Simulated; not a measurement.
# TaAgO3: a line through a two-coordinate scan

One line of a two-coordinate grid on TaAgO₃ (Pm-3m, No. 221; 5 atoms in the cell): length along [111] over the lengths across it is varied, at volume per atom = 13.75 Å³.

Method: DFT PBE, scalar-relativistic, plane waves, PAW.

1 further run of the same task is left out (set aside as unsound or not needed).

## 1. The system as given

Symmetry: Pm-3m, No. 221, cubic system. Conventional cell: a = 3.993 Å, b = 3.993 Å, c = 3.993 Å, α = 90.00°, β = 90.00°, γ = 90.00°. Ta (site symmetry m-3m) is surrounded by 6 O at 2.00 Å. Ag (site symmetry m-3m) is surrounded by 12 O at 2.82 Å. O (site symmetry 4/mmm) is surrounded by 2 Ta at 2.00 Å and 4 Ag at 2.82 Å.

Structure file:

```
Ta Ag O
1.0
     3.99314    0.00000    0.00000
     0.00000    3.99314    0.00000
     0.00000    0.00000    3.99314
Ta Ag O
1 1 3
Direct
  0.00000 0.00000 0.00000
  0.50000 0.50000 0.50000
  0.00000 0.00000 0.50000
  0.00000 0.50000 0.00000
  0.50000 0.00000 0.00000
```

It goes back to an entry of the Materials Project, which need not be the stable form.

This cell was relaxed beforehand with the same method: volume 12.73 Å³/atom, gap on the mesh 1.73 eV.

## 2. What is varied

The energy is mapped over volume and the cell's shape.

First coordinate, volume per atom: 5 values from 11.72 to 13.75 Å³. Second coordinate, length along [111] over the lengths across it, relative to the cubic cell: 5 values from 0.834 to 1.200.

Nothing else is relaxed (symmetry fixes all fractional coordinates). Energies count from the relaxed crystal. Points are written as (first, second).

## 3. The run at (13.75 Å³, 0.834)

Input file input.yaml:

```yaml
crystal:
  lattice:
    - [4.1116916338, -0.2414545059, -0.2414545059]
    - [-0.2414545059, 4.1116916338, -0.2414545059]
    - [-0.2414545059, -0.2414545059, 4.1116916338]
  atoms:
    - { symbol: Ta, position: [0.0, 0.0, 0.0] }
    - { symbol: Ag, position: [0.5, 0.5, 0.5] }
    - { symbol: O, position: [0.0, 0.0, 0.5] }
    - { symbol: O, position: [0.0, 0.5, 0.0] }
    - { symbol: O, position: [0.5, 0.0, 0.0] }
basis:
  ecutwfc: 520.0
kpoints:
  mp_grid: { grid: [8, 8, 8] }
hamiltonian:
  xc: pbe
scf:
  occupations: { method: gaussian, width: 0.05 }
output:
  forces: true
  stress: true
  eigenvalues: true
```

Run with:

```sh
> dft run input.yaml --threads 1 --pin off --max-ram 2048MiB --backend cpu --events-out ev --progress --plain --runs-dir out
```

Standard output, cut to the lines that bear on the results:

```text
Warning: RAYON_NUM_THREADS=1 ignored (pool sized by the plan → 1); use --threads N
[...]
Pseudopotentials: kind: paw
Pseudopotential: Ta, paw, valence charge 13, recommended cutoff 420 eV (normal), Ta.paw
Pseudopotential: Ag, paw, valence charge 19, recommended cutoff 420 eV (normal), Ag.paw
Pseudopotential: O, paw, valence charge 6, recommended cutoff 420 eV (normal), O.paw
Functional definition: PBE
[...]
Crystal: 5 atoms, lattice volume = 68.765 Å³
Basis set: ecut = 520 eV, 1867 PW (Γ), exchange–correlation on 64×64×64 points (8 copies of the dense FFT grid, shifted against one another)
Bands: 30, of which v1, the nominal top of the filled ones, is band 25 counted from 1 (24 counted from 0)
Symmetry: 12 space group operations
Space group: R-3m (ITA 166), of the structure as read, at distance tolerance 4.1e-5 Å
k-points: 65 of 512
[...]
SCF iter   1: F=—  HF=-19226.782283 eV  |F-HF|=—  |Δ(HF+E_count)|=         —  Δρ=3.39e-3  dr2=4.03e-3  ethr=1.77e-3  ⟨swp⟩=6.0  Hψ=7461  notcnv=0
[...]
SCF iter   7: F=-19226.783577 eV  HF=-19226.783577 eV  |F-HF|=6.57e-9  |Δ(HF+E_count)|=   1.30e-7  Δρ=4.45e-6  dr2=1.21e-8  ethr=2.00e-10  ⟨swp⟩=5.5  Hψ=6942  notcnv=0
[...]
SCF converged after 7 iterations
Free energy (F): -19226.783577 eV
[...]
E sigma→0 (E₀):  -19226.783577 eV
Fermi energy:    9.875336 eV
[...]
--- Forces (eV/Å), atoms counted from 1 ---
  atom   1  Ta     0.00000000    -0.00000000    -0.00000000
  atom   2  Ag    -0.00000000    -0.00000000     0.00000000
  atom   3  O     -0.00000000    -0.00000000     0.00000000
  atom   4  O      0.00000000     0.00000000    -0.00000000
  atom   5  O     -0.00000000     0.00000000     0.00000000
[...]
--- Stress (GPa, compression-positive) ---
      -14.134836       6.789583       6.789583
        6.789583     -14.134836       6.789583
        6.789583       6.789583     -14.134836
  P = ⅓ Tr σ = -14.1348 GPa (-141.348 kbar)
--- Band table (eV; the first three rows and the last of 65) ---
[...]
```

It took 8 s on 1 thread of Arm Neoverse V2, shared host; peak memory 0.43 GiB.

Energy on the map's scale: 153 meV/atom.

## 4. Grid point (13.75 Å³, 0.913)

input.yaml, as its differences from that of step 3:

```diff
@@ -2,5 +2,5 @@
   lattice:
-    - [4.1116916338, -0.2414545059, -0.2414545059]
-    - [-0.2414545059, 4.1116916338, -0.2414545059]
-    - [-0.2414545059, -0.2414545059, 4.1116916338]
+    - [4.1006382007, -0.1224701419, -0.1224701419]
+    - [-0.1224701419, 4.1006382007, -0.1224701419]
+    - [-0.1224701419, -0.1224701419, 4.1006382007]
   atoms:
@@ -23 +23,5 @@
   eigenvalues: true
+  write_density: true
+  write_potential: true
+  elf: true
+  volumetric_format: npy
```

Run with:

```sh
> dft run input.yaml --threads 1 --pin off --max-ram 2048MiB --backend cpu --events-out ev --progress --plain --runs-dir out
```

Standard output:

```text
Warning: RAYON_NUM_THREADS=1 ignored (pool sized by the plan → 1); use --threads N
Engine: dft, aarch64-unknown-linux-gnu
[... 5 set-up lines as earlier in the session ...]
  parameter kappa = 0.804
  parameter beta = 0.06672455060314922
  exchange = pbe_x(kappa = kappa, mu = beta*pi^2/3)
  correlation = pbe_c(beta = beta)
Crystal: 5 atoms, lattice volume = 68.765 Å³
Basis set: ecut = 520 eV, 1875 PW (Γ), exchange–correlation on 64×64×64 points (8 copies of the dense FFT grid, shifted against one another)
Bands: 30, of which v1, the nominal top of the filled ones, is band 25 counted from 1 (24 counted from 0)
[... 2 set-up lines as earlier in the session ...]
k-points: 65 of 512
Non-local potential: Ta, projectors of the file, l = 0: 3, l = 1: 2, l = 2: 2, l = 3: 1
Non-local potential: Ag, projectors of the file, l = 0: 3, l = 1: 2, l = 2: 2, l = 3: 1
Non-local potential: O, projectors of the file, l = 0: 2, l = 1: 2, l = 2: 1
PAW form: soft (Blöchl's): semilocal exchange-correlation on the pseudo side does not see the compensation charge
PAW one-centre angular grid: Ta, 590 points (default); XC on 64 Gauss nodes
PAW one-centre angular grid: Ag, 590 points (default); XC on 64 Gauss nodes
PAW one-centre angular grid: O, 110 points (default); XC on 64 Gauss nodes
Initial density: superposition of atomic densities (neutral atoms: chi_scale 0, normalization atom), corrected by the library's trained network
Initial wavefunctions: pseudopotential atomic-orbital guess
Functional: x = pbe(κ = 0.804, μ = 0.2195149727645171), c = pbe(β = 0.06672455060314922)
SCF iter   1: F=—  HF=-19227.184906 eV  |F-HF|=—  |Δ(HF+E_count)|=         —  Δρ=2.54e-3  dr2=1.99e-3  ethr=1.77e-3  ⟨swp⟩=5.8  Hψ=7347  notcnv=0
preconditioner: auto → Resta (q_TF=auto, 2.587 Å⁻¹)  ε∞=8.8  [insulator: Δε(μ)=1.195 eV  Ē_g=9.356 eV  σ=0.050 eV  W_gap=1.00  n_scr=18 (ndim 8)  ℏωp=26.1 eV  f_vac=0.009  D(μ)=0.00/eV (n_scr^D=0)  ε∞_Penn≈8.8]
SCF iter   2: F=—  HF=-19227.186666 eV  |F-HF|=—  |Δ(HF+E_count)|=   1.76e-3  Δρ=1.11e-3  dr2=3.58e-4  ethr=3.99e-6  ⟨swp⟩=2.4  Hψ=3743  notcnv=0
SCF iter   3: F=—  HF=-19227.186826 eV  |F-HF|=—  |Δ(HF+E_count)|=   1.60e-4  Δρ=2.41e-4  dr2=2.65e-5  ethr=7.16e-7  ⟨swp⟩=2.8  Hψ=3362  notcnv=0
SCF iter   4: F=—  HF=-19227.186797 eV  |F-HF|=—  |Δ(HF+E_count)|=   2.95e-5  Δρ=5.31e-5  dr2=2.31e-6  ethr=5.30e-8  ⟨swp⟩=2.7  Hψ=3215  notcnv=0
SCF iter   5: F=—  HF=-19227.186799 eV  |F-HF|=—  |Δ(HF+E_count)|=   1.87e-6  Δρ=1.51e-5  dr2=1.78e-7  ethr=4.62e-9  ⟨swp⟩=2.0  Hψ=2694  notcnv=0
SCF iter   6: F=-19227.186799 eV  HF=-19227.186799 eV  |F-HF|=1.23e-8  |Δ(HF+E_count)|=   1.14e-7  Δρ=5.91e-6  dr2=2.43e-8  ethr=2.00e-10  ⟨swp⟩=11.6  Hψ=12984  notcnv=0
SCF 1 converged in 6 iterations: F = -19227.186799 eV  dr2 = 2.43e-8
SCF converged after 6 iterations
Free energy (F): -19227.186799 eV
Harris-Foulkes:  -19227.186799 eV  (|F-HF|=1.23e-8)
Internal energy: -19227.186799 eV  (E = F + TS)
E sigma→0 (E₀):  -19227.186799 eV
Fermi energy:    10.026784 eV
--- Per-component energies (eV) ---
  E_band       = -532.240420
  E_kinetic    = 1405.620993
  E_local      = -4381.064742  (includes V_loc(G=0)·N_el)
  E_nonlocal   = 241.615053
  E_hartree    = 1775.245105
  E_xc         = -618.323418
  E_vxc        = -712.698900  (∫ρ·V_xc dr)
  E_paw        = -12775.525176  (= ΣΔE_a)
  E_vpaw       = -636.212798  (= ΣTr[D̂ρ^β])
  E_aug_tail   = 0.002447  (compensation charges beyond the density's cutoff)
  E_ewald      = -4874.757059
  E_smearing   = -0.000000  (= −TS)
  E_closure    = 0.000000  (closes the sum)
  Σ components = -19227.186799   (vs F -19227.186799, Δ=0.00e0)
--- Forces (eV/Å), atoms counted from 1 ---
  atom   1  Ta    -0.00000000     0.00000000    -0.00000000
  atom   2  Ag     0.00000000    -0.00000000    -0.00000000
  atom   3  O      0.00000000    -0.00000000     0.00000000
  atom   4  O      0.00000000     0.00000000    -0.00000000
  atom   5  O     -0.00000000     0.00000000    -0.00000000
  max |Σ_I F_I| component: 2.50e-29 eV/Å
--- Stress (GPa, compression-positive) ---
      -13.426597       3.516251       3.516251
        3.516251     -13.426597       3.516251
        3.516251       3.516251     -13.426597
  P = ⅓ Tr σ = -13.4266 GPa (-134.266 kbar)
--- Band table (eV; the first three rows and the last of 65) ---
  k-point 0: bands = ["-79.6434", "-58.9119", "-43.2034", "-43.1763", "-43.1763", "-25.3528", "-25.2779", "-25.2779", "-8.1893", "-7.4289", "-7.4289", "6.4321", "6.4321", "6.4840", "7.6306", "7.7087", "7.7087", "7.8708", "7.8708", "8.0145", "8.0581", "8.0581", "8.5408", "8.5654", "8.5654", "10.6149", "11.4020", "11.4020", "11.8901", "14.9789"]
  k-point 1: bands = ["-79.6434", "-58.9119", "-43.2034", "-43.1764", "-43.1763", "-25.3553", "-25.2835", "-25.2776", "-8.1309", "-7.4260", "-7.3670", "6.1357", "6.4069", "6.4349", "7.3982", "7.4292", "7.5737", "7.7287", "7.7884", "7.8924", "8.1217", "8.2676", "8.3317", "8.5729", "8.6655", "10.9180", "11.5227", "11.7835", "12.1663", "14.9838"]
  k-point 2: bands = ["-79.6434", "-58.9118", "-43.2035", "-43.1766", "-43.1763", "-25.3633", "-25.2950", "-25.2768", "-8.0158", "-7.4191", "-7.1756", "5.2785", "6.3547", "6.3661", "6.8547", "7.0785", "7.2069", "7.2650", "7.8341", "7.8401", "7.9018", "8.1000", "8.6509", "8.8679", "8.9194", "11.2271", "12.0517", "12.5874", "12.8584", "14.9967"]
  k-point 64: bands = ["-79.6433", "-58.9113", "-43.2039", "-43.1769", "-43.1769", "-25.3977", "-25.3337", "-25.3337", "-6.8045", "-6.8045", "-6.6489", "3.7950", "4.1108", "4.1108", "4.8849", "4.8849", "5.0134", "7.7654", "7.8954", "7.8954", "8.0398", "8.0398", "9.1406", "9.1406", "9.2208", "12.7338", "14.6386", "14.9014", "14.9014", "18.9813"]
```

Wall time 11 s (1 thread of Arm Neoverse V2, shared host); peak memory 0.42 GiB.

Axes a, b and c in the maps are those of this run's conventional cell (a, b, c = 5.972, 5.972, 6.678 Å).

Density in a lattice plane of the grid's cell (edges 5.97 and 6.68 Å, at 0.000 of the third edge), which holds Ta and Ag and O.

Ten even steps from ' ' (0.03 e/Å³) to '@' (19.27 e/Å³):
```
::::..                                  ..::
....                                      ..
                                            
                                            
                                            
                                            
                                            
::..                                      ..
##++::              ..::..              ::++
@@%%--            ..------..            --%%
##++::              ..::..              ::++
::..                                      ..
                                            
                                            
                                            
                                            
                                            
....                                      ..
::::..                                  ..::
..::..                                  ..::
```
Columns run along the first of these edges and rows up along the second, over one cell in 22 and 20 even steps from the bottom left corner. Atoms in the plane (fractional): Ta at (0.00, 0.00), Ag at (1.00, 0.50), O at (0.50, 0.50).

ELF in the same plane.

Values, 12 rows by 10 columns:
```
0.72 0.51 0.32 0.43 0.09 0.02 0.09 0.43 0.32 0.51
0.13 0.14 0.67 0.68 0.17 0.04 0.17 0.68 0.67 0.14
0.08 0.12 0.45 0.45 0.09 0.05 0.09 0.45 0.45 0.12
0.19 0.11 0.06 0.05 0.15 0.39 0.15 0.05 0.06 0.11
0.59 0.43 0.09 0.10 0.75 0.81 0.75 0.10 0.09 0.43
0.83 0.57 0.13 0.20 0.83 0.22 0.83 0.20 0.13 0.57
0.59 0.43 0.09 0.10 0.75 0.81 0.75 0.10 0.09 0.43
0.19 0.11 0.06 0.05 0.15 0.39 0.15 0.05 0.06 0.11
0.08 0.12 0.45 0.45 0.09 0.05 0.09 0.45 0.45 0.12
0.13 0.14 0.67 0.68 0.17 0.04 0.17 0.68 0.67 0.14
0.72 0.51 0.32 0.43 0.09 0.02 0.09 0.43 0.32 0.51
0.00 0.76 0.08 0.06 0.03 0.02 0.03 0.06 0.08 0.76
```
Columns run along the first of these edges and rows up along the second, over one cell in 10 and 12 even steps from the bottom left corner. Atoms in the plane (fractional): Ta at (0.00, 0.00), Ag at (1.00, 0.50), O at (0.50, 0.50).

Both are smooth fields of the valence electrons: close to the nuclei they are not physical.

The highest ELF values outside the cores: 0.83 on the O–Ta line, 0.7 Å from O; 0.83 in the shell around O, 0.6 Å from O.

On the map this point reads 73 meV/atom.

## 5. The run at (13.75 Å³, 1.000)

input.yaml, as its differences from that of step 4:

```diff
@@ -2,5 +2,5 @@
   lattice:
-    - [4.1006382007, -0.1224701419, -0.1224701419]
-    - [-0.1224701419, 4.1006382007, -0.1224701419]
-    - [-0.1224701419, -0.1224701419, 4.1006382007]
+    - [4.0969042663, 0.0, 0.0]
+    - [0.0, 4.0969042663, 0.0]
+    - [0.0, 0.0, 4.0969042663]
   atoms:
@@ -23,5 +23 @@
   eigenvalues: true
-  write_density: true
-  write_potential: true
-  elf: true
-  volumetric_format: npy
```

Run with:

```sh
> dft run input.yaml --threads 1 --pin off --max-ram 2048MiB --backend cpu --events-out ev --progress --plain --runs-dir out
```

Standard output, cut to the lines that bear on the results:

```text
Warning: RAYON_NUM_THREADS=1 ignored (pool sized by the plan → 1); use --threads N
[...]
[... 5 set-up lines as earlier in the session ...]
[...]
Crystal: 5 atoms, lattice volume = 68.765 Å³
Basis set: ecut = 520 eV, 1863 PW (Γ), exchange–correlation on 64×64×64 points (8 copies of the dense FFT grid, shifted against one another)
Bands: 30, of which v1, the nominal top of the filled ones, is band 25 counted from 1 (24 counted from 0)
Symmetry: 48 space group operations
Space group: Pm-3m (ITA 221), of the structure as read, at distance tolerance 4.1e-5 Å
k-points: 35 of 512
[...]
SCF iter   1: F=—  HF=-19227.324714 eV  |F-HF|=—  |Δ(HF+E_count)|=         —  Δρ=2.09e-3  dr2=1.31e-3  ethr=1.77e-3  ⟨swp⟩=5.8  Hψ=3930  notcnv=0
[...]
SCF iter   6: F=-19227.326370 eV  HF=-19227.326370 eV  |F-HF|=3.67e-9  |Δ(HF+E_count)|=   9.46e-8  Δρ=4.68e-6  dr2=9.90e-9  ethr=2.00e-10  ⟨swp⟩=5.0  Hψ=3598  notcnv=0
[...]
SCF converged after 6 iterations
Free energy (F): -19227.326370 eV
[...]
E sigma→0 (E₀):  -19227.326370 eV
Fermi energy:    10.178753 eV
[...]
--- Forces (eV/Å), atoms counted from 1 ---
  atom   1  Ta    -0.00000000     0.00000000    -0.00000000
  atom   2  Ag     0.00000000     0.00000000     0.00000000
  atom   3  O      0.00000000    -0.00000000    -0.00000000
  atom   4  O      0.00000000    -0.00000000    -0.00000000
  atom   5  O      0.00000000    -0.00000000     0.00000000
[...]
--- Stress (GPa, compression-positive) ---
      -13.154756       0.000000      -0.000000
        0.000000     -13.154756       0.000000
        0.000000       0.000000     -13.154756
  P = ⅓ Tr σ = -13.1548 GPa (-131.548 kbar)
--- Band table (eV; the first three rows and the last of 35) ---
[...]
```

Run time: 4.1 s. Hardware: 1 thread of Arm Neoverse V2, shared host; peak memory 0.38 GiB.

That is 45 meV/atom from the zero.

## 6. Grid point (13.75 Å³, 1.095)

input.yaml, as its differences from that of step 5:

```diff
@@ -2,5 +2,5 @@
   lattice:
-    - [4.0969042663, 0.0, 0.0]
-    - [0.0, 4.0969042663, 0.0]
-    - [0.0, 0.0, 4.0969042663]
+    - [4.1007152459, 0.1262553429, 0.1262553429]
+    - [0.1262553429, 4.1007152459, 0.1262553429]
+    - [0.1262553429, 0.1262553429, 4.1007152459]
   atoms:
```

Run with:

```sh
> dft run input.yaml --threads 1 --pin off --max-ram 2048MiB --backend cpu --events-out ev --progress --plain --runs-dir out
```

Standard output, cut to the lines that bear on the results:

```text
Warning: RAYON_NUM_THREADS=1 ignored (pool sized by the plan → 1); use --threads N
[...]
[... 5 set-up lines as earlier in the session ...]
[...]
Crystal: 5 atoms, lattice volume = 68.765 Å³
Basis set: ecut = 520 eV, 1881 PW (Γ), exchange–correlation on 64×64×64 points (8 copies of the dense FFT grid, shifted against one another)
Bands: 30, of which v1, the nominal top of the filled ones, is band 25 counted from 1 (24 counted from 0)
[... 2 set-up lines as earlier in the session ...]
k-points: 65 of 512
[...]
SCF iter   1: F=—  HF=-19227.174691 eV  |F-HF|=—  |Δ(HF+E_count)|=         —  Δρ=2.50e-3  dr2=1.98e-3  ethr=1.77e-3  ⟨swp⟩=5.8  Hψ=7363  notcnv=0
[...]
SCF iter   6: F=-19227.176521 eV  HF=-19227.176521 eV  |F-HF|=8.60e-9  |Δ(HF+E_count)|=   1.39e-7  Δρ=5.66e-6  dr2=2.49e-8  ethr=2.00e-10  ⟨swp⟩=4.5  Hψ=6431  notcnv=0
[...]
SCF converged after 6 iterations
Free energy (F): -19227.176521 eV
[...]
E sigma→0 (E₀):  -19227.176521 eV
Fermi energy:    10.025520 eV
[...]
--- Forces (eV/Å), atoms counted from 1 ---
  atom   1  Ta     0.00000000    -0.00000000     0.00000000
  atom   2  Ag    -0.00000000     0.00000000     0.00000000
  atom   3  O     -0.00000000     0.00000000     0.00000000
  atom   4  O     -0.00000000     0.00000000    -0.00000000
  atom   5  O     -0.00000000    -0.00000000    -0.00000000
[...]
--- Stress (GPa, compression-positive) ---
      -13.421964      -3.908340      -3.908340
       -3.908340     -13.421964      -3.908340
       -3.908340      -3.908340     -13.421964
  P = ⅓ Tr σ = -13.4220 GPa (-134.220 kbar)
--- Band table (eV; the first three rows and the last of 65) ---
[...]
```

Run time: 7 s. Hardware: 1 thread of Arm Neoverse V2, shared host; peak memory 0.43 GiB.

Energy on the map's scale: 75 meV/atom.

## 7. Point (13.75 Å³, 1.200)

input.yaml, as its differences from that of step 6:

```diff
@@ -2,5 +2,5 @@
   lattice:
-    - [4.1007152459, 0.1262553429, 0.1262553429]
-    - [0.1262553429, 4.1007152459, 0.1262553429]
-    - [0.1262553429, 0.1262553429, 4.1007152459]
+    - [4.1122997513, 0.2565367641, 0.2565367641]
+    - [0.2565367641, 4.1122997513, 0.2565367641]
+    - [0.2565367641, 0.2565367641, 4.1122997513]
   atoms:
```

Run with:

```sh
> dft run input.yaml --threads 1 --pin off --max-ram 2048MiB --backend cpu --events-out ev --progress --plain --runs-dir out
```

Standard output, cut to the lines that bear on the results:

```text
Warning: RAYON_NUM_THREADS=1 ignored (pool sized by the plan → 1); use --threads N
[...]
[... 5 set-up lines as earlier in the session ...]
[...]
Crystal: 5 atoms, lattice volume = 68.765 Å³
Basis set: ecut = 520 eV, 1857 PW (Γ), exchange–correlation on 64×64×64 points (8 copies of the dense FFT grid, shifted against one another)
Bands: 30, of which v1, the nominal top of the filled ones, is band 25 counted from 1 (24 counted from 0)
[... 2 set-up lines as earlier in the session ...]
k-points: 65 of 512
[...]
SCF iter   1: F=—  HF=-19226.702428 eV  |F-HF|=—  |Δ(HF+E_count)|=         —  Δρ=3.48e-3  dr2=4.74e-3  ethr=1.77e-3  ⟨swp⟩=6.0  Hψ=7451  notcnv=0
[...]
SCF iter   6: F=-19226.703660 eV  HF=-19226.703660 eV  |F-HF|=7.28e-8  |Δ(HF+E_count)|=   1.09e-6  Δρ=1.34e-5  dr2=9.88e-8  ethr=2.00e-10  ⟨swp⟩=3.0  Hψ=8681  notcnv=0
[...]
SCF converged after 6 iterations
Free energy (F): -19226.703660 eV
[...]
E sigma→0 (E₀):  -19226.703660 eV
Fermi energy:    9.899577 eV
[...]
--- Forces (eV/Å), atoms counted from 1 ---
  atom   1  Ta    -0.00000000     0.00000000    -0.00000000
  atom   2  Ag     0.00000000    -0.00000000     0.00000000
  atom   3  O      0.00000000    -0.00000000     0.00000000
  atom   4  O      0.00000000     0.00000000    -0.00000000
  atom   5  O      0.00000000     0.00000000     0.00000000
[...]
--- Stress (GPa, compression-positive) ---
      -14.115560      -8.289654      -8.289654
       -8.289654     -14.115560      -8.289654
       -8.289654      -8.289654     -14.115560
  P = ⅓ Tr σ = -14.1156 GPa (-141.156 kbar)
--- Band table (eV; the first three rows and the last of 65) ---
[...]
```

It took 7.7 s on 1 thread of Arm Neoverse V2, shared host; peak memory 0.43 GiB.

That is 169 meV/atom from the zero.

## 8. Results

```
length along [111] over the lengths across it, relative to the cubic cell  step  energy (meV/atom)  slope (meV/atom per unit)  pressure (GPa)  band gap on the k-mesh (eV)
                                                                    0.834     3                153                      −1398          −14.13                         0.59
                                                                    0.913     4                 73                       −661          −13.43                         1.18
                                                                    1.000     5                 45                          0          −13.15                         1.61
                                                                    1.095     6                 75                        613          −13.42                         1.15
                                                                    1.200     7                169                       1186          −14.12                         0.48
```

Energies count from the relaxed crystal. Slopes come from the forces (and the stress, where the cell changes), not from differences of energies.

What this shows: Along the line the energy is lowest at 1.000, 45 meV/atom from the zero. Energies and slopes round the minimum, fitted together, put the minimum at 1.0000, with a curvature of about 7000 meV/atom per (unit)². The highest point computed, at 1.200, lies 125 meV/atom above the lowest. This is one cut through a surface in two coordinates; the map's lowest point lies off it. These runs have no spin-orbit coupling; with Ta it would split and shift bands.

The gaps are Kohn-Sham values of a semilocal functional, not quasiparticle or optical gaps. Such gaps usually fall short of the measured ones.
